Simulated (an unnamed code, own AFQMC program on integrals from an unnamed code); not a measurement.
# The chlorine atom (doublet): AFQMC on the coupled-cluster ladder, cc-pVTZ, part 2 of 2

unnamed code, Gaussian basis, and an in-house AFQMC program on its integrals; all values are calculated; cc-pVTZ, frozen cores. The steps go on from the part before.

**10. CCSDTQ on UHF**

File in.yaml:

```yaml
crystal:
  periodic: [false, false, false]
  atoms:
    - {symbol: Cl, position_ang: [0.000000, 0.000000, 0.000000]}
basis:
  gaussian: {orbitals: cc-pVTZ}
magnetization: {spin_polarized: true, initial_magnetization: 1}
correlation: {method: ccsdtq, electrons: outside_noble_gas}
```

On the command line:

```sh
$ dft run in.yaml --threads 1 --pin off --events-out ev --progress --plain --max-ram 16896MiB --backend cuda --devices 0, --max-vram 18GiB
```

Log, cut to the lines that bear on the results:

```text
Functional definition: HF
  name "HF"
  cite "Fock, Z. Phys. 61, 126 (1930) doi:10.1007/BF01340294"
  parent pbe
[...]
308 factors; integrals over basis functions are off by at most 3.6e-8 eV
[...]
mean field -12503.23561670 eV, -459.4854339161 hartree, gradient 3.9e-6 eV, S^2 0.759299; 4 other end points of the search recorded, 0 dependent functions left out
5 core orbitals not correlated: weight in the atoms' cores, before any rotation towards them, 1.000 or more for the frozen orbitals, at most 0.000 for the correlated occupied ones
reference -12503.23561670 eV, -459.4854339161 hartree; 4, 3 occupied and 25, 26 virtual orbitals, 308 factors
second order -4.29745688 eV of doubles, -0.00000000 eV of singles
cycle   1  -4.78250348 eV  change   -4.9e-1 eV  update   4.7e-2
[...]
cycle  12  -5.09292066 eV  change   -6.0e-7 eV  update   1.1e-7
Total energy: -12508.32853735 eV, -459.6725952981 hartree
```

Run time: 6 s. Hardware: 1 × NVIDIA H100 80GB HBM3 with 1 thread of AMD EPYC 7R13 (Zen 3), shared host.

From the report: ⟨S²⟩ of the determinant 0.759 (pure doublet: 0.75); correlation -5.0929 eV; T1 0.007; largest double amplitude 0.06.

**11. Phaseless AFQMC, CISD trial on UHF**

It reads the integrals that the CCSD(T) run on this determinant wrote.

On the command line:

```sh
$ afqmc ham --method phaseless --trial cisd --walkers 4000 --populations 20 --least-time 60 --time-step 0.005 --steps-per-block 50 --equilibration-blocks 28 --max-blocks 4000 --target-error 0.0001 --factor-cut 1e-05 --start spin_pure --seed 6941 --release-times 0.24,0.5,1,1.5 --release-step 0.02 --release-every 3 --taylor-order 6
```

Log:

```text
orbitals 29  electrons 4 3  factors 180 of 196
reference energy -459.48543390 Eh
CCSD correlation -0.18084726 Eh in 7 cycles, weight of the determinant in the CISD state 0.9316
energy of the start -459.666113 Eh
 block  time / (1/Eh)  mean weight  energy / Eh
     1     0.250  0.9995  -459.665880
     2     0.500  1.0000  -459.667752
     3     0.750  1.0002  -459.669623
     4     1.000  0.9998  -459.670572
     5     1.250  1.0001  -459.671330
     6     1.500  0.9999  -459.671625
     7     1.750  1.0002  -459.671997
     8     2.000  1.0001  -459.672244
     9     2.250  0.9999  -459.672674
    10     2.500  1.0002  -459.672493
    11     2.750  1.0001  -459.672682
    12     3.000  1.0000  -459.672538
    13     3.250  1.0002  -459.672474
    14     3.500  1.0000  -459.672972
    15     3.750  1.0003  -459.672785
    16     4.000  1.0004  -459.672671
    17     4.250  1.0003  -459.672685
    18     4.500  1.0000  -459.672172
    19     4.750  1.0001  -459.672331
    20     5.000  1.0000  -459.672553
    21     5.250  1.0001  -459.672571
    22     5.500  1.0000  -459.672756
    23     5.750  0.9999  -459.672650
    24     6.000  0.9998  -459.672592
    25     6.250  0.9996  -459.673147
    26     6.500  1.0001  -459.672890
    27     6.750  1.0001  -459.672658
    28     7.000  0.9999  -459.672819
    29     7.250  0.9998  -459.672989
    30     7.500  0.9999  -459.672858
    31     7.750  1.0002  -459.672991
    32     8.000  0.9996  -459.672733
    33     8.250  0.9997  -459.672651
    34     8.500  0.9999  -459.672439
    35     8.750  0.9999  -459.672554
    36     9.000  1.0001  -459.672940
    37     9.250  0.9999  -459.672595
    38     9.500  0.9999  -459.672537
    39     9.750  1.0000  -459.672286
    40    10.000  1.0002  -459.671905
    41    10.250  0.9997  -459.672342
    42    10.500  0.9999  -459.672031
    43    10.750  1.0001  -459.672531
    44    11.000  0.9999  -459.672556
    45    11.250  1.0003  -459.672543
    46    11.500  0.9996  -459.672639
    47    11.750  1.0000  -459.672523
    48    12.000  1.0000  -459.672537
    49    12.250  1.0001  -459.672488
    50    12.500  1.0000  -459.673300
    51    12.750  0.9999  -459.672790
    52    13.000  1.0002  -459.672085
    53    13.250  1.0000  -459.671928
    54    13.500  1.0000  -459.671526
    55    13.750  1.0001  -459.671951
    56    14.000  0.9998  -459.672441
    57    14.250  1.0000  -459.672418
    58    14.500  1.0000  -459.672440
    59    14.750  1.0001  -459.672620
    60    15.000  0.9997  -459.672156
    61    15.250  1.0000  -459.672268
    62    15.500  1.0003  -459.672434
    63    15.750  0.9999  -459.672444
    64    16.000  1.0001  -459.672539
    65    16.250  1.0000  -459.672455
    66    16.500  1.0002  -459.672631
    67    16.750  0.9998  -459.672298
    68    17.000  1.0002  -459.672102
    69    17.250  0.9997  -459.672108
    70    17.500  1.0001  -459.672142
    71    17.750  1.0002  -459.672294
    72    18.000  1.0002  -459.672553
    73    18.250  0.9995  -459.672508
    74    18.500  1.0002  -459.672136
    75    18.750  0.9997  -459.672099
    76    19.000  1.0001  -459.672345
    77    19.250  1.0003  -459.671995
    78    19.500  1.0001  -459.672663
error from the spread of 20 populations
released: time / (1/Eh)  energy / Eh  error  mean overlap
  0.24  -459.672446  0.000060  0.9985
  0.50  -459.672510  0.000059  0.9987
  1.00  -459.672540  0.000040  0.9962
  1.50  -459.672454  0.000053  0.9991
energy -459.672427 +/- 0.000060 Eh
```

Energy -12508.3240 ± 0.0016 eV. Caveats: constraint bias not in the error.

**12. Phaseless AFQMC, single-determinant trial on UHF**

It reads the integrals that the CCSD(T) run on this determinant wrote.

On the command line:

```sh
$ afqmc ham --method phaseless --trial hf --walkers 4000 --populations 20 --least-time 40 --time-step 0.005 --steps-per-block 20 --equilibration-blocks 112 --max-blocks 4000 --target-error 0.00048 --factor-cut 1e-05 --start spin_pure --seed 8614 --taylor-order 6
```

Log:

```text
orbitals 29  electrons 4 3  factors 180 of 196
reference energy -459.48543390 Eh
CCSD correlation -0.18084726 Eh in 7 cycles, weight of the determinant in the CISD state 0.9316
energy of the start -459.485583 Eh
 block  time / (1/Eh)  mean weight  energy / Eh
     1     0.100  1.0011  -459.532397
     2     0.200  1.0009  -459.564539
     3     0.300  1.0013  -459.587248
     4     0.400  1.0009  -459.605194
     5     0.500  1.0012  -459.618845
     6     0.600  1.0009  -459.630032
     7     0.700  1.0007  -459.638314
     8     0.800  1.0008  -459.647011
     9     0.900  1.0006  -459.652925
    10     1.000  1.0007  -459.654810
    17     1.700  1.0001  -459.664084
    25     2.500  0.9999  -459.670488
    33     3.300  0.9998  -459.669813
    41     4.100  1.0002  -459.671575
    49     4.900  0.9999  -459.675067
    57     5.700  0.9998  -459.670520
    65     6.500  1.0002  -459.674335
    73     7.300  1.0001  -459.672116
    81     8.100  1.0001  -459.670364
    89     8.900  1.0000  -459.670205
    97     9.700  0.9999  -459.668349
   105    10.500  1.0000  -459.667621
   113    11.300  1.0000  -459.671099
   121    12.100  1.0000  -459.674645
   129    12.900  1.0000  -459.670869
   137    13.700  1.0002  -459.673292
   145    14.500  1.0001  -459.670452
   153    15.300  0.9999  -459.669467
   161    16.100  1.0001  -459.670990
   169    16.900  1.0000  -459.667908
   177    17.700  0.9998  -459.672697
   185    18.500  0.9998  -459.669043
   193    19.300  1.0001  -459.667444
   201    20.100  0.9999  -459.668650
   209    20.900  0.9998  -459.670427
   217    21.700  1.0001  -459.669949
   225    22.500  1.0001  -459.669654
   233    23.300  1.0000  -459.671382
   241    24.100  0.9998  -459.668963
   249    24.900  1.0003  -459.667857
   257    25.700  1.0002  -459.664974
   265    26.500  1.0000  -459.666766
   273    27.300  0.9998  -459.668076
   281    28.100  1.0006  -459.666959
   289    28.900  0.9999  -459.669984
   297    29.700  1.0004  -459.671737
   305    30.500  1.0000  -459.672358
   313    31.300  0.9998  -459.667864
   321    32.100  0.9997  -459.668486
   329    32.900  1.0003  -459.668457
error from the spread of 20 populations
energy -459.669194 +/- 0.000480 Eh
```

Hardware: 1 × NVIDIA H100 80GB HBM3 with 2 threads of AMD EPYC 7R13 (Zen 3), shared host.

Energy -12508.2360 ± 0.0131 eV. Caveats: constraint bias not in the error.

**13. Free-projection AFQMC, CISD trial on UHF**

It reads the integrals that the CCSD(T) run on this determinant wrote.

On the command line:

```sh
$ afqmc ham --method free --trial cisd --walkers 4000 --time-step 0.03 --max-blocks 4000 --target-error 0.00019 --factor-cut 1e-05 --seed 2695 --times 0,0.3,0.6,1.2,1.8,2.4,3.6,4.8,6 --taylor-order 8
```

Log:

```text
orbitals 29  electrons 4 3  factors 180 of 196
reference energy -459.48543390 Eh
CCSD correlation -0.18084726 Eh in 7 cycles, weight of the determinant in the CISD state 0.9316
repeat  energy at the last time / Eh  error
    10  -459.672710  0.000219
    20  -459.672575  0.000120
    30  -459.672586  0.000090
time / (1/Eh)  energy / Eh  error  mean overlap
  0.00  -459.666276  0.000010  1.0734
  0.30  -459.670740  0.000022  1.0729
  0.60  -459.671952  0.000025  1.0722
  1.20  -459.672505  0.000028  1.0740
  1.80  -459.672640  0.000030  1.0742
  2.40  -459.672631  0.000039  1.0748
  3.60  -459.672702  0.000062  1.0771
  4.80  -459.672796  0.000060  1.0723
  6.00  -459.672601  0.000089  1.0730
energy -459.672601 +/- 0.000089 Eh
```

Energy -12508.3287 ± 0.0024 eV. Caveats: remainder of the start not in the error.

**14. AFQMC on the ladder**

On the UHF determinant, counted from CCSDTQ (a yardstick, not exact):

```
                                                              level  energy (eV)  from CCSDTQ (kcal/mol)  statistical error (kcal/mol)
                                                                 HF  -12503.2356                 +117.45                                    
                                                                MP2  -12507.5331                  +18.34                                    
                                                               CCSD  -12508.1567                   +3.96                                    
                                                            CCSD(T)  -12508.3071                   +0.49                                    
                                                           CCSDT(Q)  -12508.3284                    0.00                                    
                                                             CCSDTQ  -12508.3285                    0.00                                    
              Phaseless AFQMC, CISD trial, step 0.005, 4000 walkers  -12508.3240                   +0.11                          0.04
Phaseless AFQMC, single-determinant trial, step 0.005, 4000 walkers  -12508.2360                   +2.13                          0.30
         Free-projection AFQMC, CISD trial, step 0.03, 4000 walkers  -12508.3287                    0.00                          0.06
```

The functionals' totals stand on their own zeros and serve differences with other points: PBE -12516.298 eV; r2SCAN -12520.607 eV; PBE0 -12517.379 eV; B3LYP -12521.990 eV; wB97M-V -12520.871 eV; B2PLYP -12518.055 eV.

**15. Summary of results**

This closing draws on all 2 parts.

```
                                                    quantity                  value
                                  CCSD(T) on UHF from CCSDTQ         +0.49 kcal/mol
              Phaseless AFQMC, CISD trial on UHF from CCSDTQ  +0.11 ± 0.04 kcal/mol
Phaseless AFQMC, single-determinant trial on UHF from CCSDTQ  +2.13 ± 0.30 kcal/mol
        Free-projection AFQMC, CISD trial on UHF from CCSDTQ   0.00 ± 0.06 kcal/mol
```

In words: On UHF the phaseless walk with the CISD trial lies +0.11 kcal/mol from CCSDTQ, within three error bars. A single-determinant trial moves the result by +2.03 kcal/mol. Free projection has no constraint; at the last time it gives 0.00 ± 0.06 kcal/mol, and from a start that isn't spin pure other spins can mix in. Error bars are statistical and leave out the constraint, the time step and what remains of the start.
